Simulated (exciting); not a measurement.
# SrMg: single point with LDA

SrMg:

```
Sr Mg
1.0
     4.05167    0.00000    0.00000
    -2.02584    3.50885    0.00000
     0.00000    0.00000    5.58938
Sr Mg
1 1
Direct
  0.00000 0.00000 0.00000
  0.66667 0.33333 0.50000
```

The cell comes from a database or a generator and needn't be the stable form of this composition.

```
Program             : exciting sodium
Task                : single point
Functional          : LDA
Potentials or basis : all-electron LAPW+lo, shipped species files, valence relativity iora*
rgkmax              : 7.8
k mesh              : 8 × 8 × 5
Occupations         : gaussian, width 0.05 eV
Spin                : no spin polarisation
```

- Band gap on the k mesh: none (metal or under the smearing width)
- All electrons inside the program's atomic spheres: Sr 35.46; Mg 10.29 (radii Sr 2.3, Mg 2.0 bohr)

Levels at points of the mesh, in eV from the Fermi level:
```tsv
k point	band 6	band 7	band 8	band 9	band 10	band 11	band 12	band 13	band 14	band 15
(0.00, 0.00, 0.00)	-18.24	-18.09	-18.09	-4.74	-0.54	0.42	2.48	2.48	4.20	4.20
(0.50, 0.00, 0.00)	-18.36	-18.20	-18.16	-2.05	-1.27	0.28	0.70	3.39	3.70	3.82
```

Wall time 3.9 min on 1 thread of Arm Neoverse V2, on a shared host, peak memory 0.16 GiB.

Caveat: the log's total energy holds no entropy term; the free energy is that total less TS from the occupations.
